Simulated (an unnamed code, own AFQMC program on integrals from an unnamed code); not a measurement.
# BGeH (triplet): quantum Monte Carlo beside coupled cluster at angle Ge1–B2–H3 = 123.3°, cc-pVDZ, part 2 of 2

unnamed code, Gaussian basis, and an in-house AFQMC program on its integrals; all values are calculated; cc-pVDZ, frozen cores. The steps go on from the part before.

**13. CCSDT(Q) on ROHF**

File in.yaml:

```yaml
crystal:
  periodic: [false, false, false]
  atoms:
    - {symbol: Ge, position_ang: [0.122199, 0.000000, 0.251440]}
    - {symbol: B, position_ang: [-0.799175, 0.000000, -1.456166]}
    - {symbol: H, position_ang: [-0.234799, 0.000000, -2.502138]}
basis:
  gaussian: {orbitals: cc-pVDZ}
magnetization: {spin_polarized: false, initial_magnetization: 2}
correlation: {method: ccsdt_q, electrons: outside_noble_gas}
```

Launch:

```console
$ dft run in.yaml --threads 1 --pin off --events-out ev --progress --plain --max-ram 1382MiB
```

Log (excerpt; [...] marks lines left out):

```text
Functional definition: HF
  name "HF"
  cite "Fock, Z. Phys. 61, 126 (1930) doi:10.1007/BF01340294"
  parent pbe
[...]
872 factors; integrals over basis functions are off by at most 2.1e-7 eV
[...]
mean field -57157.27853796 eV, -2100.4912436752 hartree, gradient 1.3e-6 eV, S^2 2.000000; 10 other end points of the search recorded, 0 dependent functions left out
determinant -57157.27853796 eV, -2100.4912436752 hartree, with singles and doubles -57161.68428835 eV, -2100.6531520155 hartree
determinant -57155.59502849 eV, -2100.4293758434 hartree, with singles and doubles -57159.52870125 eV, -2100.5739356508 hartree
determinant -57155.24546062 eV, -2100.4165294609 hartree, with singles and doubles -57159.93778212 eV, -2100.5889690955 hartree
determinant -57154.91355744 eV, -2100.4043322441 hartree, with singles and doubles -57159.87354366 eV, -2100.5866083755 hartree
determinant -57154.55155579 eV, -2100.3910289290 hartree, with singles and doubles -57158.72988543 eV, -2100.5445797111 hartree
determinant -57154.41632351 eV, -2100.3860592340 hartree, with singles and doubles -57159.20590993 eV, -2100.5620732887 hartree
15 core orbitals not correlated: weight in the atoms' cores, before any rotation towards them, 0.999 or more for the frozen orbitals, at most 0.000 for the correlated occupied ones
reference -57157.27853796 eV, -2100.4912436752 hartree; 5, 3 occupied and 26, 28 virtual orbitals, 872 factors
second order -3.39840453 eV of doubles, -0.07716463 eV of singles
cycle   1  -4.05786508 eV  change   -5.8e-1 eV  update   8.9e-2
[...]
cycle  23  -4.64289210 eV  change   -5.8e-7 eV  update   5.7e-7
perturbative correction -0.01306551 eV, -0.0004801486 hartree
Total energy: -57161.93449557 eV, -2100.6623469614 hartree
```

Run time: 9.5 s. Hardware: 1 thread of Intel Xeon 6975P-C (Granite Rapids), shared host; peak memory 0.25 GiB.

From the report: correlation -4.6560 eV; T1 0.082; largest double amplitude 0.11.

**14. Phaseless AFQMC, single-determinant trial on ROHF**

It reads the integrals that the CCSD(T) run on this determinant wrote.

Launch:

```console
$ afqmc ham --method phaseless --trial hf --walkers 120 --populations 1 --least-time 40 --time-step 0.005 --steps-per-block 20 --equilibration-blocks 112 --max-blocks 600 --target-error 0.00102 --factor-cut 1e-05 --start spin_pure --seed 5075 --taylor-order 6
```

Log:

```text
orbitals 31  electrons 5 3  factors 240 of 506
reference energy -2100.49124214 Eh
CCSD correlation -0.16229308 Eh in 16 cycles, weight of the determinant in the CISD state 0.8130
energy of the start -2100.491252 Eh
 block  time / (1/Eh)  mean weight  energy / Eh
     1     0.100  1.0017  -2100.512546
     2     0.200  0.9999  -2100.530860
     3     0.300  1.0002  -2100.547821
     4     0.400  1.0009  -2100.560992
     5     0.500  1.0015  -2100.578656
     6     0.600  1.0013  -2100.592084
     7     0.700  0.9999  -2100.601371
     8     0.800  1.0003  -2100.606594
     9     0.900  1.0000  -2100.616679
    10     1.000  1.0005  -2100.630019
    18     1.800  0.9997  -2100.654784
    35     3.500  1.0008  -2100.653020
    52     5.200  0.9996  -2100.632438
    69     6.900  1.0009  -2100.648664
    86     8.600  0.9997  -2100.643787
   103    10.300  1.0000  -2100.644807
   120    12.000  1.0000  -2100.648512
   137    13.700  1.0000  -2100.647382
   154    15.400  0.9995  -2100.662901
   171    17.100  1.0003  -2100.660984
   188    18.800  1.0007  -2100.649076
   205    20.500  0.9992  -2100.663139
   222    22.200  1.0000  -2100.661058
   239    23.900  1.0004  -2100.664305
   256    25.600  0.9995  -2100.651559
   273    27.300  1.0006  -2100.638922
   290    29.000  1.0005  -2100.664675
   307    30.700  1.0004  -2100.655936
   324    32.400  0.9999  -2100.651335
   341    34.100  0.9998  -2100.668735
   358    35.800  0.9995  -2100.682731
   375    37.500  1.0009  -2100.655972
   392    39.200  0.9999  -2100.688395
   409    40.900  0.9996  -2100.683500
   426    42.600  0.9993  -2100.687585
   443    44.300  1.0011  -2100.681743
   460    46.000  1.0009  -2100.658915
   477    47.700  0.9996  -2100.656158
   494    49.400  0.9997  -2100.671197
   511    51.100  0.9995  -2100.666048
   528    52.800  0.9987  -2100.658204
   545    54.500  1.0001  -2100.657855
   562    56.200  1.0007  -2100.680068
   579    57.900  0.9993  -2100.670536
   596    59.600  1.0008  -2100.648615
   613    61.300  0.9996  -2100.686483
   630    63.000  1.0005  -2100.667468
   647    64.700  0.9988  -2100.646003
   664    66.400  0.9997  -2100.661763
   681    68.100  0.9982  -2100.640219
   698    69.800  1.0017  -2100.658350
blocks merged  error / Eh  count
     1  0.000578  600
     2  0.000787  300
     4  0.001061  150
     8  0.001387  75
    16  0.001721  37
    32  0.002091  18
    64  0.002882  9
energy -2100.660663 +/- 0.002091 Eh
```

Energy -57161.8887 ± 0.0569 eV. Caveats: constraint bias not in the error; error above the target. The error still grows with block length (0.0468 to 0.0784 eV), so the bar may be too small.

**15. Free-projection AFQMC, CISD trial on ROHF**

It reads the integrals that the CCSD(T) run on this determinant wrote.

Launch:

```console
$ afqmc ham --method free --trial cisd --walkers 60 --time-step 0.03 --max-blocks 80 --target-error 0.00034 --factor-cut 1e-05 --seed 9037 --times 0,0.3,0.6,1.2,1.8,2.4,3.6,4.8,6 --taylor-order 8
```

Log:

```text
orbitals 31  electrons 5 3  factors 240 of 506
reference energy -2100.49124214 Eh
CCSD correlation -0.16229308 Eh in 16 cycles, weight of the determinant in the CISD state 0.8130
repeat  energy at the last time / Eh  error
    10  -2100.661942  0.002106
    20  -2100.661574  0.001254
    30  -2100.661343  0.001115
    40  -2100.661407  0.001056
    50  -2100.661972  0.000988
    60  -2100.661800  0.000821
    70  -2100.661583  0.000722
    80  -2100.661659  0.000654
time / (1/Eh)  energy / Eh  error  mean overlap
  0.00  -2100.653333  0.000144  1.2283
  0.30  -2100.656893  0.000207  1.2246
  0.60  -2100.658917  0.000205  1.2222
  1.20  -2100.660104  0.000233  1.2431
  1.80  -2100.661411  0.000311  1.2289
  2.40  -2100.661027  0.000313  1.2619
  3.60  -2100.661717  0.000388  1.2794
  4.80  -2100.661697  0.000526  1.2792
  6.00  -2100.661659  0.000654  1.3084
energy -2100.661659 +/- 0.000654 Eh
```

Energy -57161.9158 ± 0.0178 eV. Caveats: remainder of the start not in the error; error above the target.

**16. AFQMC on the ladder**

On the UHF determinant, counted from CCSDT(Q) (a yardstick, not exact):

| level | energy (eV) | from CCSDT(Q) (kJ/mol) | statistical error (kJ/mol) |
| --- | --- | --- | --- |
| HF | -57157.5356 | +424.9 |  |
| MP2 | -57160.7308 | +116.6 |  |
| CCSD | -57161.7008 | +23.0 |  |
| CCSD(T) | -57161.8708 | +6.6 |  |
| CCSDT(Q) | -57161.9389 | 0.0 |  |
| Phaseless AFQMC, CISD trial, step 0.005, 60 walkers | -57161.8984 | +3.9 | 1.5 |
| Free-projection AFQMC, CISD trial, step 0.03, 60 walkers | -57161.9190 | +1.9 | 1.4 |

On the ROHF determinant, counted from CCSDT(Q) (a yardstick, not exact):

| level | energy (eV) | from CCSDT(Q) (kJ/mol) | statistical error (kJ/mol) |
| --- | --- | --- | --- |
| HF | -57157.2785 | +449.2 |  |
| MP2 | -57160.7541 | +113.9 |  |
| CCSD | -57161.6947 | +23.1 |  |
| CCSD(T) | -57161.8714 | +6.1 |  |
| CCSDT(Q) | -57161.9345 | 0.0 |  |
| Phaseless AFQMC, single-determinant trial, step 0.005, 120 walkers | -57161.8887 | +4.4 | 5.5 |
| Free-projection AFQMC, CISD trial, step 0.03, 60 walkers | -57161.9158 | +1.8 | 1.7 |

The functionals' totals stand on their own zeros and serve differences with other points: PBE -57196.702 eV; r2SCAN -57205.614 eV; PBE0 -57198.254 eV; B3LYP -57207.797 eV; wB97M-V -57202.802 eV; B2PLYP -57194.125 eV.

**17. Results**

What follows sums up all 2 parts.

```
                                                       quantity              value
                                   CCSD(T) on UHF from CCSDT(Q)        +6.6 kJ/mol
               Phaseless AFQMC, CISD trial on UHF from CCSDT(Q)  +3.9 ± 1.5 kJ/mol
         Free-projection AFQMC, CISD trial on UHF from CCSDT(Q)  +1.9 ± 1.4 kJ/mol
                                  CCSD(T) on ROHF from CCSDT(Q)        +6.1 kJ/mol
Phaseless AFQMC, single-determinant trial on ROHF from CCSDT(Q)  +4.4 ± 5.5 kJ/mol
        Free-projection AFQMC, CISD trial on ROHF from CCSDT(Q)  +1.8 ± 1.7 kJ/mol
```

On UHF the phaseless walk with the CISD trial lies +3.9 kJ/mol from CCSDT(Q), within three error bars. Free projection has no constraint; at the last time it gives +1.9 ± 1.4 kJ/mol, and from a start that isn't spin pure other spins can mix in. Error bars are statistical and leave out the constraint, the time step and what remains of the start.
